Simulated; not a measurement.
# F3H3O3W: a spread of methods and bases

Aim: run F3H3O3W under a spread of inputs, and see what each costs and gives.

Method: the settings change from run to run; program: unnamed code, Gaussian basis.

### 1 The relaxed structure

An earlier PBE0-D4 in a triple-zeta def2 set relaxation fixed the geometry. W takes a core potential in def2 sets; no spin-orbit term is included.

SMILES `[OH][W]([OH])([OH])([F])([F])[F]`, 10 atoms, charge 0, spin multiplicity 1.

Atoms are counted from 1 here; the program's logs count them from 0.

Bond lengths: O1–W2 1.864 Å, O1–H8 0.961 Å, W2–O3 1.864 Å, W2–O4 1.864 Å, W2–F5 1.877 Å, W2–F6 1.877 Å, W2–F7 1.877 Å, O3–H9 0.961 Å, O4–H10 0.961 Å. Angles: W2–O1–H8 125.1°, O1–W2–O3 92.7°, O1–W2–O4 92.7°, O1–W2–F5 97.8°, O1–W2–F6 169.2°, O1–W2–F7 84.4°, O3–W2–O4 92.7°, O3–W2–F5 84.5°, O3–W2–F6 97.8°, O3–W2–F7 169.2°, O4–W2–F5 169.2°, O4–W2–F6 84.4°, O4–W2–F7 97.8°, F5–W2–F6 85.6°, F5–W2–F7 85.6°, F6–W2–F7 85.6°, W2–O3–H9 125.2°, W2–O4–H10 125.1°.

### 2 PBE-QIDH/def2-TZVPP

This run has relativity set to none.

Contents of in.yaml:

```yaml
crystal:
  periodic: [false, false, false]
  atoms:
    - {symbol: O, position_ang: [-0.848698, -1.515397, -0.262557]}
    - {symbol: W, position_ang: [-0.117368, 0.173210, 0.037143]}
    - {symbol: O, position_ang: [1.140826, -0.488927, 1.243144]}
    - {symbol: O, position_ang: [1.053742, 0.018903, -1.405359]}
    - {symbol: F, position_ang: [-1.097185, 0.606459, 1.577773]}
    - {symbol: F, position_ang: [0.430711, 1.967819, 0.055050]}
    - {symbol: F, position_ang: [-1.613584, 0.789249, -0.913232]}
    - {symbol: H, position_ang: [-1.612641, -1.697005, -0.816480]}
    - {symbol: H, position_ang: [1.012332, -0.561669, 2.192698]}
    - {symbol: H, position_ang: [1.651877, 0.707369, -1.708191]}
basis:
  gaussian: {orbitals: def2-TZVPP}
hamiltonian: {xc: {name: PBE-QIDH}, pseudopotentials: {relativity: none}}
output: {forces: true}
```

Started as:

```bash
dft run in.yaml --threads 4 --pin off --events-out ev --progress --plain --max-ram 11315MiB
```

The log of the run, cut to the lines that bear on the results:

```text
Functional definition: PBE-QIDH
  name "PBE-QIDH"
  cite "Brémond, Sancho-García, Pérez-Jiménez & Adamo, J. Chem. Phys. 141, 031101 (2014) doi:10.1063/1.4890314"
  cite "Perdew, Burke & Ernzerhof, Phys. Rev. Lett. 77, 3865 (1996) doi:10.1103/PhysRevLett.77.3865"
[...]
1862 factors; integrals over basis functions are off by at most 1.0e-3 eV
[...]
mean field -16140.90183392 eV, -593.1672017003 hartree, gradient 4.8e-6 eV, S^2 0.000000; 0 other end points of the search recorded, 0 dependent functions left out
6 core orbitals not correlated: weight in the atoms' cores, before any rotation towards them, 1.000 or more for the frozen orbitals, at most 0.000 for the correlated occupied ones
reference -16140.90184626 eV, -593.1672021537 hartree; 28, 28 occupied and 250, 250 virtual orbitals, 1862 factors
second order -60.99781920 eV of doubles, -0.00000000 eV of singles
[...]
Total energy: -16161.23445266 eV, -593.9144116570 hartree
Atom 0 at    -0.848698    -1.515397    -0.262557 Å, force    -0.079112     0.175363    -0.106696 eV/Å
Atom 1 at    -0.117368     0.173210     0.037143 Å, force    -0.059059     0.085891     0.017585 eV/Å
Atom 2 at     1.140826    -0.488927     1.243144 Å, force    -0.201345     0.055024     0.070785 eV/Å
Atom 3 at     1.053742     0.018903    -1.405359 Å, force     0.002653     0.181410     0.124871 eV/Å
Atom 4 at    -1.097185     0.606459     1.577773 Å, force     0.172436    -0.061898    -0.247094 eV/Å
Atom 5 at     0.430711     1.967819     0.055050 Å, force    -0.094739    -0.292200    -0.016827 eV/Å
Atom 6 at    -1.613584     0.789249    -0.913232 Å, force     0.235584    -0.107577     0.165806 eV/Å
Atom 7 at    -1.612641    -1.697005    -0.816480 Å, force     0.216402     0.096175     0.153706 eV/Å
Atom 8 at     1.012332    -0.561669     2.192698 Å, force    -0.002098     0.040574    -0.280365 eV/Å
Atom 9 at     1.651877     0.707369    -1.708191 Å, force    -0.190721    -0.172761     0.118231 eV/Å
Dipole moment:     0.279448    -0.412170    -0.087927 e Å
```

It took 40 s on 4 threads of Arm Neoverse V1, shared host; peak memory 1.1 GiB.

Largest force 0.308 eV/Å, dipole 2.43 D.

### 3 PBE0/def2-TZVPP

Set apart from the defaults: D3(BJ) with three-body dispersion, high accuracy.

Changes to in.yaml since step 2:

```diff
@@ -15,3 +15,3 @@
   gaussian: {orbitals: def2-TZVPP}
-hamiltonian: {xc: {name: PBE-QIDH}, pseudopotentials: {relativity: none}}
-output: {forces: true}
+hamiltonian: {xc: {name: PBE0}, dispersion: d3bjatm}
+accuracy: high
```

The command is unchanged.

The log of the run:

```text
Functional definition: PBE0
  name "PBE0"
  cite "Adamo & Barone, J. Chem. Phys. 110, 6158 (1999) doi:10.1063/1.478522"
  cite "Perdew, Burke & Ernzerhof, Phys. Rev. Lett. 77, 3865 (1996) doi:10.1103/PhysRevLett.77.3865"
  parent pbe
  parameter a = 0.25
  parameter kappa = 0.804
  parameter beta = 0.06672455060314922
  exchange = (1 - a)*pbe_x(kappa = kappa, mu = beta*pi^2/3) + a*exact_x
  correlation = pbe_c(beta = beta)
4993 factors; integrals over basis functions are off by at most 6.6e-8 eV
mean field evaluation 1: about -16145.6632 eV, gradient 1.1e2 eV
mean field evaluation 2: about -16000.4484 eV, gradient 3.1e2 eV
mean field evaluation 4: about -16164.8645 eV, gradient 2.1e1 eV
mean field evaluation 8: about -16165.7978 eV, gradient 1.9e0 eV
mean field evaluation 16: about -16165.8044 eV, gradient 1.0e-3 eV
mean field -16165.80435930 eV, -594.0823526284 hartree, gradient 7.7e-8 eV, S^2 0.000000; 0 other end points of the search recorded, 0 dependent functions left out
reference -16165.80436315 eV, -594.0823527701 hartree; 34, 34 occupied and 250, 250 virtual orbitals, 4993 factors
Total energy: -16165.99228815 eV, -594.0892588863 hartree
```

It took 34 s on 4 threads of Arm Neoverse V1, shared host; peak memory 2.5 GiB.

### 4 rPW86-PBE/def2-mTZVP

This run has charge +1, multiplicity 2, coordinates scaled by 0.92, density fitting with def2-universal-jkfit, D3(BJ) dispersion.

Contents of in.yaml:

```yaml
crystal:
  periodic: [false, false, false]
  atoms:
    - {symbol: O, position_ang: [-0.780802, -1.394166, -0.241553]}
    - {symbol: W, position_ang: [-0.107979, 0.159353, 0.034172]}
    - {symbol: O, position_ang: [1.049560, -0.449813, 1.143693]}
    - {symbol: O, position_ang: [0.969442, 0.017390, -1.292930]}
    - {symbol: F, position_ang: [-1.009411, 0.557942, 1.451551]}
    - {symbol: F, position_ang: [0.396254, 1.810394, 0.050646]}
    - {symbol: F, position_ang: [-1.484497, 0.726109, -0.840173]}
    - {symbol: H, position_ang: [-1.483630, -1.561245, -0.751162]}
    - {symbol: H, position_ang: [0.931345, -0.516736, 2.017282]}
    - {symbol: H, position_ang: [1.519727, 0.650780, -1.571536]}
basis:
  gaussian: {orbitals: def2-mTZVP, fitting: {mean_field: def2-universal-jkfit}}
total_charge: 1
magnetization: {spin_polarized: true, initial_magnetization: 1}
hamiltonian: {xc: {name: rPW86-PBE}, dispersion: d3bj}
```

Same command.

The log of the run:

```text
Functional definition: rPW86-PBE
  name "rPW86-PBE"
  cite "Murray, Lee & Langreth, J. Chem. Theory Comput. 5, 2754 (2009) doi:10.1021/ct900365q"
  cite "Perdew, Burke & Ernzerhof, Phys. Rev. Lett. 77, 3865 (1996) doi:10.1103/PhysRevLett.77.3865"
  parent pbe
  exchange = rpw86_x
  correlation = pbe_c
743 factors; integrals over basis functions are off by at most 1.6e0 eV
mean field evaluation 1: about -16158.8153 eV, gradient 1.1e2 eV
mean field evaluation 2: about -15973.3715 eV, gradient 2.4e2 eV
mean field evaluation 4: about -16180.8870 eV, gradient 5.1e1 eV
mean field evaluation 8: about -16187.2239 eV, gradient 2.4e1 eV
mean field evaluation 16: about -16189.8243 eV, gradient 2.0e-1 eV
mean field evaluation 32: about -16189.8245 eV, gradient 5.9e-5 eV
mean field evaluation 64: about -16189.7711 eV, gradient 5.2e-6 eV
mean field -16189.82446725 eV, -594.9650753142 hartree, gradient 1.2e-5 eV, S^2 0.753587; 6 other end points of the search recorded, 0 dependent functions left out
reference -16189.82456755 eV, -594.9650790003 hartree; 34, 33 occupied and 140, 141 virtual orbitals, 743 factors
Total energy: -16190.04673716 eV, -594.9732435827 hartree
```

It took 50 s on 4 threads of Arm Neoverse V1, shared host; peak memory 0.55 GiB.

⟨S²⟩ 0.754.

### 5 SVWN5/def2-TZVPP

Options: high accuracy.

Contents of in.yaml:

```yaml
crystal:
  periodic: [false, false, false]
  atoms:
    - {symbol: O, position_ang: [-0.848698, -1.515397, -0.262557]}
    - {symbol: W, position_ang: [-0.117368, 0.173210, 0.037143]}
    - {symbol: O, position_ang: [1.140826, -0.488927, 1.243144]}
    - {symbol: O, position_ang: [1.053742, 0.018903, -1.405359]}
    - {symbol: F, position_ang: [-1.097185, 0.606459, 1.577773]}
    - {symbol: F, position_ang: [0.430711, 1.967819, 0.055050]}
    - {symbol: F, position_ang: [-1.613584, 0.789249, -0.913232]}
    - {symbol: H, position_ang: [-1.612641, -1.697005, -0.816480]}
    - {symbol: H, position_ang: [1.012332, -0.561669, 2.192698]}
    - {symbol: H, position_ang: [1.651877, 0.707369, -1.708191]}
basis:
  gaussian: {orbitals: def2-TZVPP}
hamiltonian: {xc: {name: SVWN5}}
accuracy: high
output: {forces: true}
```

Same command.

The log of the run, cut to the lines that bear on the results:

```text
Functional definition: SVWN5
  name "SVWN5"
  cite "Dirac, Proc. Camb. Phil. Soc. 26, 376 (1930) doi:10.1017/S0305004100016108"
  cite "Slater, Phys. Rev. 81, 385 (1951) doi:10.1103/PhysRev.81.385"
  cite "Vosko, Wilk & Nusair, Can. J. Phys. 58, 1200 (1980) doi:10.1139/p80-159"
[...]
4993 factors; integrals over basis functions are off by at most 6.6e-8 eV
[...]
mean field -16083.76448766 eV, -591.0674429542 hartree, gradient 2.1e-8 eV, S^2 0.000000; 0 other end points of the search recorded, 0 dependent functions left out
[...]
reference -16083.76449259 eV, -591.0674431355 hartree; 34, 34 occupied and 250, 250 virtual orbitals, 4993 factors
Total energy: -16083.76449259 eV, -591.0674431355 hartree
Atom 0 at    -0.848698    -1.515397    -0.262557 Å, force     0.413911     0.056521     0.291009 eV/Å
Atom 1 at    -0.117368     0.173210     0.037143 Å, force    -0.100814     0.146757     0.029627 eV/Å
Atom 2 at     1.140826    -0.488927     1.243144 Å, force     0.099248     0.012446    -0.497469 eV/Å
Atom 3 at     1.053742     0.018903    -1.405359 Å, force    -0.293557    -0.390737     0.139064 eV/Å
Atom 4 at    -1.097185     0.606459     1.577773 Å, force     0.051143     0.009864    -0.042281 eV/Å
Atom 5 at     0.430711     1.967819     0.055050 Å, force    -0.034075    -0.051336    -0.025584 eV/Å
Atom 6 at    -1.613584     0.789249    -0.913232 Å, force     0.029292    -0.025947     0.054578 eV/Å
Atom 7 at    -1.612641    -1.697005    -0.816480 Å, force    -0.468684    -0.123957    -0.335582 eV/Å
Atom 8 at     1.012332    -0.561669     2.192698 Å, force    -0.065846    -0.047861     0.582940 eV/Å
Atom 9 at     1.651877     0.707369    -1.708191 Å, force     0.369381     0.414249    -0.196301 eV/Å
Dipole moment:     0.255225    -0.376461    -0.080314 e Å
```

Wall time 27 s (4 threads of Arm Neoverse V1, shared host); peak memory 2.2 GiB.

Largest force 0.590 eV/Å, dipole 2.22 D.

### 6 RPA/def2-SVP

Set apart from the defaults: charge +1, multiplicity 2, correlated electrons set to all.

Changes to in.yaml since step 5:

```diff
@@ -14,5 +14,6 @@
 basis:
-  gaussian: {orbitals: def2-TZVPP}
-hamiltonian: {xc: {name: SVWN5}}
-accuracy: high
-output: {forces: true}
+  gaussian: {orbitals: def2-SVP}
+total_charge: 1
+magnetization: {spin_polarized: true, initial_magnetization: 1}
+hamiltonian: {xc: {name: HF}}
+correlation: {method: rpa, electrons: all}
```

Same command.

The log of the run, cut to the lines that bear on the results:

```text
Functional definition: HF
  name "HF"
  cite "Fock, Z. Phys. 61, 126 (1930) doi:10.1007/BF01340294"
  parent pbe
[...]
1235 factors; integrals over basis functions are off by at most 1.1e-3 eV
[...]
mean field -16064.25895336 eV, -590.3506277903 hartree, gradient 2.6e-6 eV, S^2 0.769812; 25 other end points of the search recorded, 0 dependent functions left out
reference -16064.25895336 eV, -590.3506277903 hartree; 34, 33 occupied and 97, 98 virtual orbitals, 1235 factors
Total energy: -16106.51174786 eV, -591.9033893480 hartree
```

Run time: 42 s. Hardware: 4 threads of Arm Neoverse V1, shared host; peak memory 0.52 GiB.

⟨S²⟩ 0.770.

(Continued in part 2 of 2.)
